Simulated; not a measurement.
# ZrCd (P4/nmm): convergence with wavefunction cutoff

Aim: find how far wavefunction cutoff must go before the results for ZrCd settle, at r2SCAN. This setting moves, with any that are tied to it; all else stays.

Program: an electronic-structure code. These are calculated values, not measurements. Logs are shortened: lines on timing, memory, paths and dates and some standing lists are left out, and cuts for length are marked.

### 1 The crystal as given

The structure is tetragonal, space group P4/nmm (No. 129). Conventional cell: a = 3.103 Å, b = 3.103 Å, c = 9.073 Å, α = 90.00°, β = 90.00°, γ = 90.00°. Cd (site symmetry 4mm) has 8 Cd at 3.08 to 3.10 Å and 4 Zr at 3.19 Å as nearest neighbours. Zr (site symmetry 4mm) has 8 Zr at 3.10 to 3.17 Å and 4 Cd at 3.19 Å as nearest neighbours.

The cell comes from a database or a generator and needn't be the stable form of this composition.

### 2 With wavefunction cutoff 200 eV

input.yaml reads:

```yaml
crystal:
  lattice:
    - [3.10284638, 0.0, 0.0]
    - [0.0, 3.10284638, 0.0]
    - [0.0, 0.0, 9.07331635]
  atoms:
    - { symbol: Cd, position: [0.5, 0.0, 0.61883417] }
    - { symbol: Cd, position: [0.0, 0.5, 0.38116583] }
    - { symbol: Zr, position: [0.5, 0.0, 0.12645585] }
    - { symbol: Zr, position: [0.0, 0.5, 0.87354415] }
hamiltonian:
  xc: r2scan
  pseudopotentials: { kind: paw_fr }
magnetization:
  noncollinear: true
  spin_orbit: true
kpoints:
  mp_grid: { grid: [7, 7, 3] }
scf:
  occupations: { method: gaussian, width: 0.05 }
output:
  forces: true
  stress: true
  eigenvalues: true
basis:
  ecutwfc: "200 eV"
```

Potentials or basis: built-in PAW.

Run with:

```bash
dft run input.yaml --threads 2 --pin off --max-ram 5632MiB --backend cpu --events-out ev --progress --plain --runs-dir out
```

It took 12 s on 2 threads of Arm Neoverse V1, shared host; peak memory 0.55 GiB.

What came out:

- Free energy: -24872.3355 eV
- Pressure: 4.1 GPa
- Largest force: 0.730 eV/Å
- Band gap on the k mesh: none (metal or under the smearing width)

### 3 With wavefunction cutoff 250 eV

Edit input.yaml of step 2 so:

```diff
@@ -25,2 +25,2 @@
 basis:
-  ecutwfc: "200 eV"
+  ecutwfc: "250 eV"
```

Potentials or basis: built-in PAW.

Run with:

```bash
dft run input.yaml --threads 2 --pin off --max-ram 5632MiB --backend cpu --events-out ev --progress --plain --runs-dir out
```

Run time: 15 s. Hardware: 2 threads of Arm Neoverse V1, shared host; peak memory 0.6 GiB.

Results:

| Quantity | Value |
| --- | --- |
| Free energy | -24897.2213 eV |
| Pressure | -0.4 GPa |
| Largest force | 0.016 eV/Å |
| Band gap on the k mesh | none (metal or under the smearing width) |

### 4 With wavefunction cutoff 300 eV

Edit input.yaml of step 3 so:

```diff
@@ -25,2 +25,2 @@
 basis:
-  ecutwfc: "250 eV"
+  ecutwfc: "300 eV"
```

Run with:

```bash
dft run input.yaml --threads 2 --pin off --max-ram 5632MiB --backend cpu --events-out ev --progress --plain --runs-dir out
```

It took 18 s on 2 threads of Arm Neoverse V1, shared host; peak memory 0.65 GiB.

Results:

* Free energy: -24900.4492 eV
* Pressure: -0.1 GPa
* Largest force: 0.038 eV/Å
* Band gap on the k mesh: none (metal or under the smearing width)

### 5 With wavefunction cutoff 350 eV

Edit input.yaml of step 4 so:

```diff
@@ -25,2 +25,2 @@
 basis:
-  ecutwfc: "300 eV"
+  ecutwfc: "350 eV"
```

Run with:

```bash
dft run input.yaml --threads 2 --pin off --max-ram 5632MiB --backend cpu --events-out ev --progress --plain --runs-dir out
```

Run time: 21 s. Hardware: 2 threads of Arm Neoverse V1, shared host; peak memory 0.71 GiB.

Results:

```
Free energy            : -24900.7299 eV
Pressure               : 0.0 GPa
Largest force          : 0.024 eV/Å
Band gap on the k mesh : none (metal or under the smearing width)
```

### 6 With wavefunction cutoff 400 eV

Edit input.yaml of step 5 so:

```diff
@@ -25,2 +25,2 @@
 basis:
-  ecutwfc: "350 eV"
+  ecutwfc: "400 eV"
```

Potentials or basis: built-in PAW.

Run with:

```bash
dft run input.yaml --threads 2 --pin off --max-ram 5632MiB --backend cpu --events-out ev --progress --plain --runs-dir out
```

Wall time 24 s (2 threads of Arm Neoverse V1, shared host); peak memory 0.81 GiB.

Results (log left out):

| Property | Result |
| --- | --- |
| Free energy | -24900.7511 eV |
| Pressure | -0.1 GPa |
| Largest force | 0.023 eV/Å |
| Band gap on the k mesh | none (metal or under the smearing width) |

### 7 With wavefunction cutoff 450 eV

Edit input.yaml of step 6 so:

```diff
@@ -25,2 +25,2 @@
 basis:
-  ecutwfc: "400 eV"
+  ecutwfc: "450 eV"
```

Run with:

```bash
dft run input.yaml --threads 2 --pin off --max-ram 5632MiB --backend cpu --events-out ev --progress --plain --runs-dir out
```

Run time: 28 s. Hardware: 2 threads of Arm Neoverse V1, shared host; peak memory 0.87 GiB.

Results (log left out):

* Free energy: -24900.7676 eV
* Pressure: 0.0 GPa
* Largest force: 0.021 eV/Å
* Band gap on the k mesh: none (metal or under the smearing width)

### 8 With wavefunction cutoff 500 eV

Edit input.yaml of step 7 so:

```diff
@@ -25,2 +25,2 @@
 basis:
-  ecutwfc: "450 eV"
+  ecutwfc: "500 eV"
```

Run with:

```bash
dft run input.yaml --threads 2 --pin off --max-ram 5632MiB --backend cpu --events-out ev --progress --plain --runs-dir out
```

Run time: 32 s. Hardware: 2 threads of Arm Neoverse V1, shared host; peak memory 0.94 GiB.

It converged, with:

```
Free energy            : -24900.7792 eV
Pressure               : 0.0 GPa
Largest force          : 0.020 eV/Å
Band gap on the k mesh : none (metal or under the smearing width)
```

### 9 With wavefunction cutoff 600 eV

Edit input.yaml of step 8 so:

```diff
@@ -25,2 +25,2 @@
 basis:
-  ecutwfc: "500 eV"
+  ecutwfc: "600 eV"
```

Potentials or basis: built-in PAW.

Run with:

```bash
dft run input.yaml --threads 2 --pin off --max-ram 5632MiB --backend cpu --events-out ev --progress --plain --runs-dir out
```

Run time: 42 s. Hardware: 2 threads of Arm Neoverse V1, shared host; peak memory 1.1 GiB.

Results (log left out):

```
Free energy            : -24900.7883 eV
Pressure               : -0.1 GPa
Largest force          : 0.020 eV/Å
Band gap on the k mesh : none (metal or under the smearing width)
```

### 10 With wavefunction cutoff 800 eV

Edit input.yaml of step 9 so:

```diff
@@ -25,2 +25,2 @@
 basis:
-  ecutwfc: "600 eV"
+  ecutwfc: "800 eV"
```

Potentials or basis: built-in PAW.

Run with:

```bash
dft run input.yaml --threads 2 --pin off --max-ram 5632MiB --backend cpu --events-out ev --progress --plain --runs-dir out
```

The program printed:

```text
Warning: RAYON_NUM_THREADS=2 ignored (pool sized by the plan → 2); use --threads N
Engine: dft, aarch64-unknown-linux-gnu
Pseudopotentials: kind: paw_fr
Pseudopotential: Cd, paw_fr, valence charge 20, recommended cutoff 500 eV (meta_gga), Cd.paw#standard-fr
Pseudopotential: Zr, paw_fr, valence charge 12, recommended cutoff 500 eV (meta_gga), Zr.paw#standard-fr
Functional definition: r2SCAN
  parameter k0 = 0.174
  parameter k1 = 0.065
  parameter a1 = 4.9479
  exchange = r2scan_x(k0 = k0, k1 = k1, a1 = a1)
  correlation = r2scan_c
non-collinear run that drives no moment, with spin-orbit: no starting moment large enough to seed its density (crystal.atoms[].spin), no starting occupations that ask for one, no magnetisation constraint and no magnetic field, so the semilocal B_xc is pinned to zero
Crystal: 4 atoms, lattice volume = 87.355 Å³
Basis set: ecut = 800 eV, 4473 PW (Γ), exchange–correlation on 120×120×360 points (64 copies of the dense FFT grid, shifted against one another)
Bands: 78, of which v1, the nominal top of the filled ones, is band 64 counted from 1 (63 counted from 0)
Symmetry: 16 space group operations + 16 with time reversal
Magnetic group: BNS 129.412 (UNI 1072), of the structure as read, at distance tolerance 4.4e-5 Å
k-points: 20 of 147
Projection manifold: j_resolved (fully-relativistic pseudo-atomic orbitals)
Non-local potential: Cd, projectors of the file, l = 0: 3, l = 1: 4, l = 2: 4, l = 3: 2
Non-local potential: Zr, projectors of the file, l = 0: 3, l = 1: 4, l = 2: 4, l = 3: 4
PAW form: soft (Blöchl's): semilocal exchange-correlation on the pseudo side does not see the compensation charge
PAW frozen core: Cd, regenerated for the run's functional (the file was generated under x = pbe(κ = 0.804, μ = 0.2195149727645171), c = pbe(β = 0.06672455060314922))
PAW frozen core: Zr, regenerated for the run's functional (the file was generated under x = pbe(κ = 0.804, μ = 0.2195149727645171), c = pbe(β = 0.06672455060314922))
PAW one-centre angular grid: Cd, 590 points (default); XC on 224 Gauss nodes
[... 25 lines left out ...]
Free energy (F): -24900.794116 eV
Harris-Foulkes:  -24900.794116 eV  (|F-HF|=2.39e-9)
Internal energy: -24900.789016 eV  (E = F + TS)
E sigma→0 (E₀):  -24900.791566 eV
Entropy (-TS):   -0.005100 eV (-1.275 meV/atom)
Fermi energy:    14.639272 eV
--- Per-component energies (eV) ---
  E_band       = -1027.784566
  E_kinetic    = 1674.851310
  E_local      = -8418.550553  (includes V_loc(G=0)·N_el)
  E_nonlocal   = 219.865062
  E_hartree    = 3813.074392
  E_xc         = -649.540656
  E_vxc        = -917.166703  (∫ρ·V_xc dr)
  E_paw        = -14119.917822  (= ΣΔE_a)
  E_vpaw       = -1273.293280  (= ΣTr[D̂ρ^β])
  E_aug_tail   = -0.000003  (compensation charges beyond the density's cutoff)
  E_vtau       = 60.371108  (kinetic-family band-sum trace: ∫τ·v_τ [+ j·A + Jᵃ·Aᵃ] dr)
  E_ewald      = -7419.110147
  E_core_change = -1.460598  (= ΣΔE_core)
  E_smearing   = -0.005100  (= −TS)
  E_closure    = -0.000000  (closes the sum)
  Σ components = -24900.794116   (vs F -24900.794116, Δ=0.00e0)
--- Forces (eV/Å), atoms counted from 1 ---
  atom   1  Cd     0.00000000     0.00000000    -0.01209469
  atom   2  Cd     0.00000000     0.00000000     0.01209469
  atom   3  Zr     0.00000000     0.00000000    -0.02151392
  atom   4  Zr     0.00000000     0.00000000     0.02151392
  max |Σ_I F_I| component: 0.00e0 eV/Å
--- Stress (GPa, compression-positive) ---
        0.321365       0.000000       0.000000
        0.000000       0.321365       0.000000
        0.000000       0.000000      -0.842171
  P = ⅓ Tr σ = -0.0665 GPa (-0.665 kbar)
--- Band table (eV; the first three rows and the last of 20) ---
  k-point 0: bands = ["-91.1741", "-91.1741", "-91.1715", "-91.1715", "-55.2829", "-55.2829", "-55.2724", "-55.2724", "-49.5500", "-49.5500", "-49.5427", "-49.5427", "-49.5317", "-49.5317", "-49.5294", "-49.5294", "-35.8435", "-35.8435", "-35.7332", "-35.7332", "-14.2943", "-14.2943", "-13.9911", "-13.9911", "-12.6708", "-12.6708", "-12.3028", "-12.3028", "-12.2735", "-12.2735", "-12.1193", "-12.1193", "4.5100", "4.5100", "4.6780", "4.6780", "4.8101", "4.8101", "4.9684", "4.9684", "5.5432", "5.5432", "5.6303", "5.6303", "5.8504", "5.8504", "5.8752", "5.8752", "5.8895", "5.8895", "6.2153", "6.2153", "6.2707", "6.2707", "9.1374", "9.1374", "10.1028", "10.1028", "12.5620", "12.5620", "12.8664", "12.8664", "14.3763", "14.3763", "15.3066", "15.3066", "16.6231", "16.6231", "16.7609", "16.7609", "16.7669", "16.7669", "18.8782", "18.8782", "18.9778", "18.9778", "19.1793", "19.1793"]
  k-point 1: bands = ["-91.1741", "-91.1741", "-91.1715", "-91.1715", "-55.2829", "-55.2829", "-55.2724", "-55.2724", "-49.5500", "-49.5500", "-49.5427", "-49.5427", "-49.5317", "-49.5317", "-49.5294", "-49.5294", "-35.8435", "-35.8435", "-35.7332", "-35.7332", "-14.2943", "-14.2943", "-13.9911", "-13.9911", "-12.6707", "-12.6707", "-12.3028", "-12.3028", "-12.2736", "-12.2736", "-12.1193", "-12.1193", "4.5102", "4.5102", "4.6800", "4.6800", "4.8099", "4.8099", "4.9678", "4.9678", "5.5434", "5.5434", "5.6291", "5.6291", "5.8503", "5.8503", "5.8750", "5.8750", "5.8896", "5.8896", "6.2150", "6.2150", "6.3676", "6.3676", "8.4828", "8.4828", "11.0522", "11.0522", "12.4958", "12.4958", "12.8676", "12.8676", "14.3748", "14.3748", "14.6757", "14.6757", "16.6398", "16.6398", "16.7822", "16.7822", "16.8014", "16.8014", "18.7564", "18.7564", "18.8633", "18.8633", "19.1796", "19.1796"]
  k-point 2: bands = ["-91.1738", "-91.1738", "-91.1714", "-91.1714", "-55.2833", "-55.2833", "-55.2738", "-55.2738", "-49.5503", "-49.5503", "-49.5446", "-49.5446", "-49.5344", "-49.5344", "-49.5299", "-49.5299", "-35.8243", "-35.8243", "-35.7247", "-35.7247", "-14.3058", "-14.3058", "-14.0408", "-14.0408", "-12.6855", "-12.6855", "-12.3937", "-12.3937", "-12.2819", "-12.2819", "-12.1699", "-12.1699", "4.5831", "4.5831", "4.7717", "4.7717", "4.8481", "4.8481", "4.9692", "4.9692", "5.5240", "5.5240", "5.6771", "5.6771", "5.7205", "5.7205", "5.7870", "5.7870", "5.9345", "5.9345", "6.1357", "6.1357", "6.6578", "6.6578", "9.4664", "9.4664", "10.5977", "10.5977", "12.8415", "12.8415", "13.2163", "13.2163", "14.5213", "14.5213", "15.1732", "15.1732", "16.2461", "16.2461", "16.5553", "16.5553", "16.8446", "16.8446", "18.2425", "18.2425", "19.3055", "19.3055", "19.4216", "19.4216"]
  k-point 19: bands = ["-91.1707", "-91.1707", "-91.1705", "-91.1705", "-55.2870", "-55.2870", "-55.2865", "-55.2865", "-49.5618", "-49.5618", "-49.5599", "-49.5599", "-49.5443", "-49.5443", "-49.5422", "-49.5422", "-35.6524", "-35.6524", "-35.6468", "-35.6468", "-14.4551", "-14.4551", "-14.4408", "-14.4408", "-12.8775", "-12.8775", "-12.8252", "-12.8252", "-12.5741", "-12.5741", "-12.5253", "-12.5253", "4.6509", "4.6509", "4.6726", "4.6726", "4.7004", "4.7004", "4.7335", "4.7335", "5.6029", "5.6029", "5.6264", "5.6264", "5.8632", "5.8632", "5.9000", "5.9000", "6.1974", "6.1974", "6.2501", "6.2501", "11.8917", "11.8917", "12.0443", "12.0443", "12.7503", "12.7503", "13.1904", "13.1904", "13.4215", "13.4215", "14.3669", "14.3669", "16.1129", "16.1129", "16.8469", "16.8469", "17.0018", "17.0018", "17.4069", "17.4069", "18.1566", "18.1566", "18.5093", "18.5093", "18.9750", "18.9750"]
```

Wall time 64 s (2 threads of Arm Neoverse V1, shared host); peak memory 1.5 GiB.

What came out:

- Free energy: -24900.7941 eV
- Pressure: -0.1 GPa
- Largest force: 0.022 eV/Å
- Band gap on the k mesh: none (metal or under the smearing width)

### 11 Result

```tsv
wavefunction cutoff	energy less the tightest run, at zero smearing (meV/atom)	pressure (GPa)	largest force (eV/Å)	SCF cycles	CPU time (s)	peak memory (GiB)
200 eV	7114.65	4.05	0.730	11	24	0.55
250 eV	893.18	-0.45	0.016	10	30	0.6
300 eV	86.23	-0.07	0.038	10	36	0.65
350 eV	16.05	-0.03	0.024	10	41	0.71
400 eV	10.74	-0.06	0.023	10	48	0.81
450 eV	6.63	-0.05	0.021	10	54	0.87
500 eV	3.73	-0.05	0.020	10	64	0.94
600 eV	1.46	-0.06	0.020	10	84	1.1
800 eV	0.00	-0.07	0.022	10	130	1.5
```

Against the tightest run, the pressure stays within 0.1 GPa from 300 eV on; the largest force stays within 0.005 eV/Å from 350 eV on. Not settled before the last step: the energy (to 1 meV/atom). The tightest run that finished is the yardstick and may itself not be fully converged.

Caveats: the PAW data sets come from PBE, with cores solved anew for the run's functional, which leaves a small shift of forces and pressure.
